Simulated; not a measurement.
**SiH4Se3: reading failed and doubtful runs**

Aim: try 3 inputs for SiH4Se3 as typed, read how each ends, and find what has to change.

Method: the settings change from run to run; program: unnamed code, Gaussian basis.

## Step 1: The relaxed structure

The structure was relaxed beforehand with PBE0-D4 in a triple-zeta def2 set.

SMILES `[SeH][SiH]([SeH])[SeH]`, 8 atoms, charge 0, spin multiplicity 1.

Atoms are counted from 1 here; the program's logs count them from 0.

Bond lengths: Se1–Si2 2.271 Å, Se1–H5 1.472 Å, Si2–Se3 2.271 Å, Si2–Se4 2.271 Å, Si2–H6 1.483 Å, Se3–H7 1.472 Å, Se4–H8 1.472 Å. Angles: Si2–Se1–H5 92.8°, Se1–Si2–Se3 108.2°, Se1–Si2–Se4 108.2°, Se1–Si2–H6 110.8°, Se3–Si2–Se4 108.2°, Se3–Si2–H6 110.7°, Se4–Si2–H6 110.7°, Si2–Se3–H7 92.8°, Si2–Se4–H8 92.8°.

## Step 2: Try 1

Contents of in.yaml:

```yaml
crystal:
  periodic: [false, false, false]
  atoms:
    - {symbol: Se, position_ang: [-1.530994, 1.101112, -1.194984]}
    - {symbol: Si, position_ang: [0.018593, 0.032321, 0.074967]}
    - {symbol: Se, position_ang: [2.002069, 0.093215, -1.028788]}
    - {symbol: Se, position_ang: [-0.610782, -2.139710, 0.281115]}
    - {symbol: H, position_ang: [-0.952343, 2.425244, -0.915723]}
    - {symbol: H, position_ang: [0.138787, 0.672594, 1.406816]}
    - {symbol: H, position_ang: [2.744245, -0.433898, 0.127702]}
    - {symbol: H, position_ang: [-1.717276, -1.807979, 1.193097]}
basis:
  gaussian: {orbitals: pcseg-2, nuclear_model: gaussian}
total_charge: 3
magnetization: {spin_polarized: true, initial_magnetization: 1}
hamiltonian: {xc: {name: r2SCANh}, dispersion: d3bjatm}
output: {forces: true}
```

The run is started by

```
$ dft run in.yaml --threads 4 --pin off --events-out ev --progress --plain --max-ram 11315MiB
```

Log, shortened:

```text
Functional definition: r2SCANh
  name "r2SCANh"
  cite "Bursch, Neugebauer, Ehlert & Grimme, J. Chem. Phys. 156, 134105 (2022) doi:10.1063/5.0086040"
  cite "Furness, Kaplan, Ning, Perdew & Sun, J. Phys. Chem. Lett. 11, 8208 (2020) doi:10.1021/acs.jpclett.0c02405"
  cite "Furness, Kaplan, Ning, Perdew & Sun, J. Phys. Chem. Lett. 11, 9248 (2020) doi:10.1021/acs.jpclett.0c03077"
  parent r2scan
[...]
1576 factors; their error is unknown
[...]
mean field -203953.60442828 eV, -7495.1567180208 hartree, gradient 4.0e-5 eV, S^2 1.758943; 4 other end points of the search recorded, 0 dependent functions left out
[...]
reference -203953.60444658 eV, -7495.1567186934 hartree; 59, 58 occupied and 160, 161 virtual orbitals, 1576 factors
Total energy: -203953.69893343 eV, -7495.1601910210 hartree
Atom 0 at    -1.530994     1.101112    -1.194984 Å, force    -1.549038     0.552084    -1.085263 eV/Å
Atom 1 at     0.018593     0.032321     0.074967 Å, force     0.123005     0.621637     1.468563 eV/Å
Atom 2 at     2.002069     0.093215    -1.028788 Å, force     1.477161     0.264273    -1.221371 eV/Å
Atom 3 at    -0.610782    -2.139710     0.281115 Å, force    -0.154843    -1.884518    -0.046674 eV/Å
Atom 4 at    -0.952343     2.425244    -0.915723 Å, force     0.188038     0.480852     0.084444 eV/Å
Atom 5 at     0.138787     0.672594     1.406816 Å, force     0.010535     0.037417     0.053134 eV/Å
Atom 6 at     2.744245    -0.433898     0.127702 Å, force     0.290998    -0.160282     0.403578 eV/Å
Atom 7 at    -1.717276    -1.807979     1.193097 Å, force    -0.385856     0.088537     0.343589 eV/Å
Dipole moment:     0.046779     0.262289     0.532845 e Å
```

Wall time 41 s (4 threads of Intel Xeon Platinum 8375C at 2.90GHz, shared host); peak memory 1.5 GiB.

**Diagnosis.** The run converged, but a converged run isn't a right one. The charge is far from anything that the molecule holds. The typed spin has to follow the charge. It asks for charge +3; the species has 0. Its energy belongs to another ion. Cure: type the charge that the molecule really has.

## Step 3: Try 2

Contents of in.yaml:

```yaml
crystal:
  periodic: [false, false, false]
  atoms:
    - {symbol: Se, position_ang: [-1.408514, 1.013023, -1.099385]}
    - {symbol: Si, position_ang: [0.017105, 0.029735, 0.068969]}
    - {symbol: D, position_ang: [1.841903, 0.085758, -0.946485]}
    - {symbol: Se, position_ang: [-0.561920, -1.968533, 0.258625]}
    - {symbol: H, position_ang: [-0.876155, 2.231225, -0.842465]}
    - {symbol: H, position_ang: [0.127684, 0.618786, 1.294271]}
    - {symbol: H, position_ang: [2.524705, -0.399186, 0.117486]}
    - {symbol: H, position_ang: [-1.579894, -1.663340, 1.097649]}
basis:
  gaussian: {orbitals: x2c-TZVPPall, point_charges: [{charge: -1.00, position_ang: [6.838, 0.588, -0.348]}]}
magnetization: {spin_polarized: true, initial_magnetization: 2}
hamiltonian: {xc: {name: LC-wPBE}}
output: {forces: true}
```

Same command.

Log:

```text
Error: YAML parse error: error: line 6 column 16: `D` is not an element symbol (H … Og, case-exact)
 --> <input>:6:16
  |
4 |     - {symbol: Se, position_ang: [-1.408514, 1.013023, -1.099385]}
5 |     - {symbol: Si, position_ang: [0.017105, 0.029735, 0.068969]}
6 |     - {symbol: D, position_ang: [1.841903, 0.085758, -0.946485]}
  |                ^ `D` is not an element symbol (H … Og, case-exact)
7 |     - {symbol: Se, position_ang: [-0.561920, -1.968533, 0.258625]}
8 |     - {symbol: H, position_ang: [-0.876155, 2.231225, -0.842465]}
  |
```

Wall time 0.05 s (4 threads of Intel Xeon Platinum 8375C at 2.90GHz, shared host).

What is wrong: Refused before any calculation. An element symbol is wrong. It also asks for charge 0 and multiplicity 3, another species or state than the molecule above. Its coordinates are also moved off the relaxed structure (shortest distance 1.35 Å, against 1.47 Å), and have to be restored too. Fix: correct the symbol, and remove the point charge, and set charge and spin to those of the species named.

## Step 4: Try 3

Contents of in.yaml:

```yaml
crystal:
  periodic: [false, false, false]
  atoms:
    - {symbol: Se, position_ang: [-1.530994, 1.101112, -1.194984]}
    - {symbol: Si, position_ang: [0.018593, 0.032321, 0.074967]}
    - {symbol: Se, position_ang: [2.002069, 0.093215, -1.028788]}
    - {symbol: Se, position_ang: [-0.610782, -2.139710, 0.281115]}
    - {symbol: H, position_ang: [-0.952343, 2.425244, -0.915723]}
    - {symbol: H, position_ang: [0.138787, 0.672594, 1.406816]}
    - {symbol: H, position_ang: [2.744245, -0.433898, 0.127702]}
    - {symbol: H, position_ang: [-1.717276, -1.807979, 1.193097]}
basis:
  gaussian: {orbitals: def2-TZVPP}
hamiltonian: {xc: {name: B2GP-PLYP}}
outputs: {forces: true}
```

The command is unchanged.

Log:

```text
Error: YAML parse error: error: line 15 column 1: unknown field `outputs`, expected one of crystal, accuracy, basis, kpoints, hamiltonian, magnetization, projection, total_charge, correlation, batch, efield, external_charges, scf, relax, neb, saddle, md, ramp, phonons, dielectric, real_time, elastic, magnetic_configurations, gw, evaluate, workflow, output, checkpoint, execution
  --> <input>:15:1
   |
13 |   gaussian: {orbitals: def2-TZVPP}
14 | hamiltonian: {xc: {name: B2GP-PLYP}}
15 | outputs: {forces: true}
   | ^ unknown field `outputs`, expected one of crystal, accuracy, basis, kpoints, hamiltonian, magnetization, projection, total_charge, correlation, batch, efield, external_charges, scf, relax, neb, saddle, md, ramp, phonons, dielectric, real_time, elastic, magnetic_configurations, gw, evaluate, workflow, output, checkpoint, execution
```

It took 0.05 s on 4 threads of Intel Xeon Platinum 8375C at 2.90GHz, shared host.

**Diagnosis.** The program refused the input. The input holds a key that doesn't belong there. Cure: remove the key, or spell it as the input reference has it.

## Step 5: Summary

| try | level | ended | cause | time |
| --- | --- | --- | --- | --- |
| 1 | r2SCANh/pcseg-2 | converged | the charge is far from anything that the molecule holds | 41 s |
| 2 | LC-wPBE/x2c-TZVPPall | refused | an element symbol is wrong | 0.05 s |
| 3 | B2GP-PLYP/def2-TZVPP | refused | the input holds a key that doesn't belong there | 0.05 s |

1 converged, 2 refused. A refusal costs next to no computing time. The dangerous case is the input that converges on a wrong geometry, charge, spin, basis or grid: often only a look at the input shows it.
